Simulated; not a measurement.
# ZrHg: an energy map of one atom, part 2 of 2

The task, for ZrHg: map the energy of atom 2 (Hg) over a plane.

DFT PBEsol, scalar-relativistic, plane waves, PAW. Earlier steps stand in the parts before.

## (9) At p = -0.225, q = 0.000

Contents of input.yaml:

```yaml
crystal:
  lattice:
    - [3.147, 0.0, 0.0]
    - [0.0, 3.147, 0.0]
    - [0.0, 0.0, 4.17]
  atoms:
    - { symbol: Zr, position: [0.5, 0.5, 0.5] }
    - { symbol: Hg, position: [-0.0505557756, -0.0505557756, 0.0] }
basis:
  ecutwfc: 420
kpoints:
  mp_grid: { grid: [16, 16, 12] }
hamiltonian:
  xc: pbesol
scf:
  occupations: { method: gaussian, width: 0.15 }
output:
  forces: true
  stress: true
  eigenvalues: true
  write_density: true
  write_potential: true
  elf: true
  volumetric_format: npy
```

Launch:

```
$ dft run input.yaml --threads 1 --pin off --max-ram 2560MiB --backend cpu --events-out ev --progress --plain --runs-dir out
```

The log of the run (excerpt; [...] marks lines left out):

```text
Warning: RAYON_NUM_THREADS=1 ignored (pool sized by the plan → 1); use --threads N
[...]
Pseudopotentials: kind: paw
Pseudopotential: Zr, paw, valence charge 12, recommended cutoff 420 eV (normal), Zr.paw
Pseudopotential: Hg, paw, valence charge 20, recommended cutoff 420 eV (normal), Hg.paw
Functional definition: PBEsol
[...]
Crystal: 2 atoms, lattice volume = 41.298 Å³
Basis set: ecut = 420 eV, 821 PW (Γ), exchange–correlation on 48×48×60 points (8 copies of the dense FFT grid, shifted against one another)
Bands: 20, of which v1, the nominal top of the filled ones, is band 16 counted from 1 (15 counted from 0)
Symmetry: 4 space group operations
Space group: Amm2 (ITA 38), of the structure as read, at distance tolerance 3.5e-5 Å
k-points: 511 of 3072 (time reversal used)
[...]
SCF iter   1: F=—  HF=-17797.200137 eV  |F-HF|=—  |Δ(HF+E_count)|=         —  Δρ=4.90e-3  dr2=7.93e-3  ethr=1.77e-3  ⟨swp⟩=4.1  Hψ=38925  notcnv=0
[...]
SCF iter   6: F=-17797.198746 eV  HF=-17797.198746 eV  |F-HF|=1.26e-9  |Δ(HF+E_count)|=   6.06e-9  Δρ=2.78e-6  dr2=3.83e-9  ethr=3.13e-10  ⟨swp⟩=7.0  Hψ=55137  notcnv=0
[...]
SCF converged after 6 iterations
Free energy (F): -17797.198746 eV
[...]
E sigma→0 (E₀):  -17797.186552 eV
Entropy (-TS):   -0.024389 eV (-12.194 meV/atom)
Fermi energy:    16.791338 eV
[...]
--- Forces (eV/Å), atoms counted from 1 ---
  atom   1  Zr    -0.50320452    -0.50320452     0.00000000
  atom   2  Hg     0.50319865     0.50319865    -0.00000000
[...]
--- Stress (GPa, compression-positive) ---
       -0.005601       0.770012       0.000000
        0.770012      -0.005601      -0.000000
        0.000000      -0.000000       1.854078
  P = ⅓ Tr σ = 0.6143 GPa (6.143 kbar)
--- Band table (eV; the first three rows and the last of 511) ---
  k-point 0: bands = ["-98.6731", "-47.0403", "-47.0167", "-47.0065", "-32.0251", "-10.2024", "-9.7399", "-9.7312", "7.8870", "8.5221", "8.8473", "9.6475", "9.6929", "10.1198", "15.9363", "16.2323", "18.4539", "20.0405", "20.1672", "21.0876"]
[...]
```

Run time: 45 s. Hardware: 1 thread of Arm Neoverse V1, shared host; peak memory 0.65 GiB.

The maps below are laid out on this run's own conventional cell (a, b, c = 4.170, 4.451, 4.451 Å).

Density in a lattice plane of the grid's cell (edges 4.17 and 4.45 Å, at 0.000 of the third edge), which holds Zr and Hg.

Ten even steps from '0' (0.09 e/Å³) to '9' (17.12 e/Å³):
```
9863100000000000001368
8753100000000000001357
5432000000000000000234
2210000000000000000012
0000000000000000000000
0000000000000000000000
0000000000111000000000
0000000011222110000000
0000000012222210000000
0000000012111210000000
0000000012222210000000
0000000011222110000000
0000000000111000000000
0000000000000000000000
0000000000000000000000
0000000000000000000000
0000000000000000000000
2210000000000000000012
5431000000000000000134
8753100000000000001357
```
Columns run along the first of these edges and rows up along the second, over one cell in 22 and 20 even steps from the bottom left corner. Atoms in the plane (fractional): Zr at (0.50, 0.50), Hg at (0.00, 0.95).

ELF in the same plane.

Ten even steps from ' ' (0.03) to '@' (0.82):
```
@@%%##**++==----==============----==++**##%%
%%##**++++==----======--======----==++++**##
****++++==----==----::::::----==----==++++**
++++++====------::..........::------====++++
========------::..............::------======
----------::....::==++++++==::....::--------
--------::....--**%%%%%%%%%%**--....::------
------::....::**@@@@%%%%%%@@@@**::....::----
::::::..  ..==%%@@%%==::==%%@@%%==..  ..::::
::::..    ..++@@@@##..  ..##@@@@++..    ..::
::....    ..==%%@@%%==::==%%@@%%==..    ....
::....      --##@@@@%%%%%%@@@@##--      ....
::::....    ..--**%%@@@@@@%%**--..    ....::
::::::::....  ..--==++**++==--..  ....::::::
::::::--::::..........::..........::::--::::
--------------::..............::------------
======------------::::::::::------------====
++++++==------========--========------==++++
****++++==------==============------==++++**
%%##**++++------====++++++====------++++**##
```
Columns run along the first of these edges and rows up along the second, over one cell in 22 and 20 even steps from the bottom left corner. Atoms in the plane (fractional): Zr at (0.50, 0.50), Hg at (0.00, 0.95).

Both are smooth fields of the valence electrons: close to the nuclei they are not physical.

## (10) At p = 0.000, q = -0.225

Edit input.yaml of step 9 so:

```diff
@@ -7,3 +7,3 @@
     - { symbol: Zr, position: [0.5, 0.5, 0.5] }
-    - { symbol: Hg, position: [-0.0505557756, -0.0505557756, 0.0] }
+    - { symbol: Hg, position: [0.0, 0.0, -0.0539568345] }
 basis:
@@ -20,5 +20 @@
   eigenvalues: true
-  write_density: true
-  write_potential: true
-  elf: true
-  volumetric_format: npy
```

Launch:

```
$ dft run input.yaml --threads 1 --pin off --max-ram 2560MiB --backend cpu --events-out ev --progress --plain --runs-dir out
```

The log of the run (excerpt; [...] marks lines left out):

```text
[...]
SCF converged after 6 iterations
Free energy (F): -17797.141353 eV
[...]
E sigma→0 (E₀):  -17797.130839 eV
Entropy (-TS):   -0.021028 eV (-10.514 meV/atom)
Fermi energy:    16.826886 eV
[...]
--- Forces (eV/Å), atoms counted from 1 ---
  atom   1  Zr    -0.00000000     0.00000000    -1.27421390
  atom   2  Hg     0.00000000     0.00000000     1.27426834
[...]
--- Stress (GPa, compression-positive) ---
        1.883663       0.000000      -0.000000
        0.000000       1.883663       0.000000
       -0.000000       0.000000       1.158352
  P = ⅓ Tr σ = 1.6419 GPa (16.419 kbar)
--- Band table (eV; the first three rows and the last of 315) ---
  k-point 0: bands = ["-98.7001", "-47.0640", "-47.0410", "-47.0410", "-32.0227", "-10.2080", "-9.7361", "-9.7361", "7.8850", "8.4519", "8.8278", "9.6471", "9.6471", "10.0527", "16.0170", "16.0948", "18.7822", "20.0717", "20.0717", "21.0962"]
[...]
```

Wall time 19 s (1 thread of Arm Neoverse V1, shared host); peak memory 0.53 GiB.

## (11) At p = -0.225, q = -0.225

Edit input.yaml of step 10 so:

```diff
@@ -7,3 +7,3 @@
     - { symbol: Zr, position: [0.5, 0.5, 0.5] }
-    - { symbol: Hg, position: [0.0, 0.0, -0.0539568345] }
+    - { symbol: Hg, position: [-0.0505557756, -0.0505557756, -0.0539568345] }
 basis:
@@ -20 +20,5 @@
   eigenvalues: true
+  write_density: true
+  write_potential: true
+  elf: true
+  volumetric_format: npy
```

Launch:

```
$ dft run input.yaml --threads 1 --pin off --max-ram 2560MiB --backend cpu --events-out ev --progress --plain --runs-dir out
```

The log of the run (excerpt; [...] marks lines left out):

```text
[...]
SCF converged after 6 iterations
Free energy (F): -17797.044775 eV
[...]
E sigma→0 (E₀):  -17797.034162 eV
Entropy (-TS):   -0.021228 eV (-10.614 meV/atom)
Fermi energy:    16.831778 eV
[...]
--- Forces (eV/Å), atoms counted from 1 ---
  atom   1  Zr    -0.62338889    -0.62338889    -1.43617627
  atom   2  Hg     0.62340276     0.62340276     1.43625954
[...]
--- Stress (GPa, compression-positive) ---
        3.050040       0.974718       2.659461
        0.974718       3.050040       2.659461
        2.659462       2.659462       3.059779
  P = ⅓ Tr σ = 3.0533 GPa (30.533 kbar)
--- Band table (eV; the first three rows and the last of 826) ---
  k-point 0: bands = ["-98.7319", "-47.1137", "-47.0666", "-47.0641", "-32.0123", "-10.2068", "-9.7358", "-9.7248", "7.8836", "8.4298", "8.7939", "9.5740", "9.6283", "10.0388", "15.9512", "16.0493", "18.7644", "19.9860", "20.1154", "21.0722"]
[...]
```

Wall time 72 s (1 thread of Arm Neoverse V1, shared host); peak memory 0.86 GiB.

Axes a, b and c in the maps are those of this run's conventional cell (a, b, c = 4.451, 4.451, 4.170 Å).

Density in a lattice plane of the grid's cell (edges 4.45 and 4.17 Å, at 0.000 of the third edge), which holds Zr and Hg.

Ten even steps from ' ' (0.09 e/Å³) to '@' (16.79 e/Å³):
```
%%++--..                              ::==##@@@@
##++::..                              ..--++##%%
==--..                                ..::--==++
....                                      ..::::
                                                
                      ......                    
                  ....::::::....                
                  ..::::::::::..                
                ....::::..::::....              
                  ..::::::::::..                
                  ....::::::....                
                      ......                    
                                                
                                                
                                                
::..                                    ....::::
==--..                                ..::--++++
##++::..                              ..--**%%%%
```
Columns run along the first of these edges and rows up along the second, over one cell in 24 and 18 even steps from the bottom left corner. Atoms in the plane (fractional): Zr at (0.50, 0.50), Hg at (0.95, 0.95).

ELF in the same plane.

Values, 12 rows by 12 columns:
```
0.66 0.50 0.36 0.27 0.21 0.16 0.18 0.26 0.32 0.39 0.52 0.70
0.53 0.43 0.33 0.28 0.15 0.09 0.09 0.16 0.31 0.38 0.45 0.54
0.39 0.33 0.33 0.23 0.11 0.20 0.30 0.20 0.20 0.34 0.37 0.40
0.31 0.34 0.32 0.15 0.31 0.70 0.78 0.67 0.29 0.24 0.35 0.33
0.41 0.41 0.24 0.16 0.61 0.76 0.54 0.75 0.58 0.18 0.29 0.40
0.44 0.38 0.18 0.20 0.70 0.57 0.03 0.57 0.68 0.18 0.19 0.38
0.40 0.35 0.17 0.16 0.64 0.76 0.52 0.76 0.61 0.15 0.19 0.35
0.35 0.34 0.23 0.12 0.35 0.72 0.78 0.69 0.31 0.15 0.28 0.35
0.30 0.31 0.29 0.16 0.11 0.23 0.31 0.21 0.15 0.27 0.34 0.32
0.36 0.30 0.28 0.24 0.13 0.08 0.09 0.13 0.26 0.34 0.35 0.38
0.50 0.41 0.29 0.25 0.21 0.16 0.18 0.26 0.32 0.34 0.43 0.51
0.62 0.49 0.34 0.25 0.22 0.21 0.24 0.29 0.31 0.38 0.51 0.65
```
Columns run along the first of these edges and rows up along the second, over one cell in 12 and 12 even steps from the bottom left corner. Atoms in the plane (fractional): Zr at (0.50, 0.50), Hg at (0.95, 0.95).

Both are smooth fields of the valence electrons: close to the nuclei they are not physical.

## (12) Results of the scan

Energy above the undisturbed cell in eV/cell; points alike by symmetry are filled in, and a dash was not computed:

```
 p \ q  -0.450  -0.225  0.000  0.225  0.450
-0.450   1.262   0.553  0.337  0.553  1.262
-0.225   0.756   0.232  0.078  0.232  0.756
 0.000   0.604   0.135  0.000  0.135  0.604
 0.225   0.756   0.232  0.078  0.232  0.756
 0.450   1.262   0.553  0.337  0.553  1.262
```

Pressure in GPa:

```
 p \ q  -0.450  -0.225  0.000  0.225  0.450
-0.450    16.4     7.4    4.5    7.4   16.4
-0.225    10.7     3.1    0.6    3.1   10.7
 0.000     8.9     1.6   -0.7    1.6    8.9
 0.225    10.7     3.1    0.6    3.1   10.7
 0.450    16.4     7.4    4.5    7.4   16.4
```

## (13) Results

This closing draws on all 2 parts.

| quantity | value |
| --- | --- |
| highest point | 1.262 eV/cell at (p, q) = (-0.450, -0.450) |
| lowest point away from the origin | 0.078 eV/cell at (-0.225, 0.000) |

**Reading.** The undisturbed cell is the lowest computed point. Read as harmonic, the points at ±0.225 Å give force constants of 3.08 eV/Å² along p and 5.35 eV/Å² along q: the atom moves more easily along p. Spin-orbit coupling is left out for Hg.
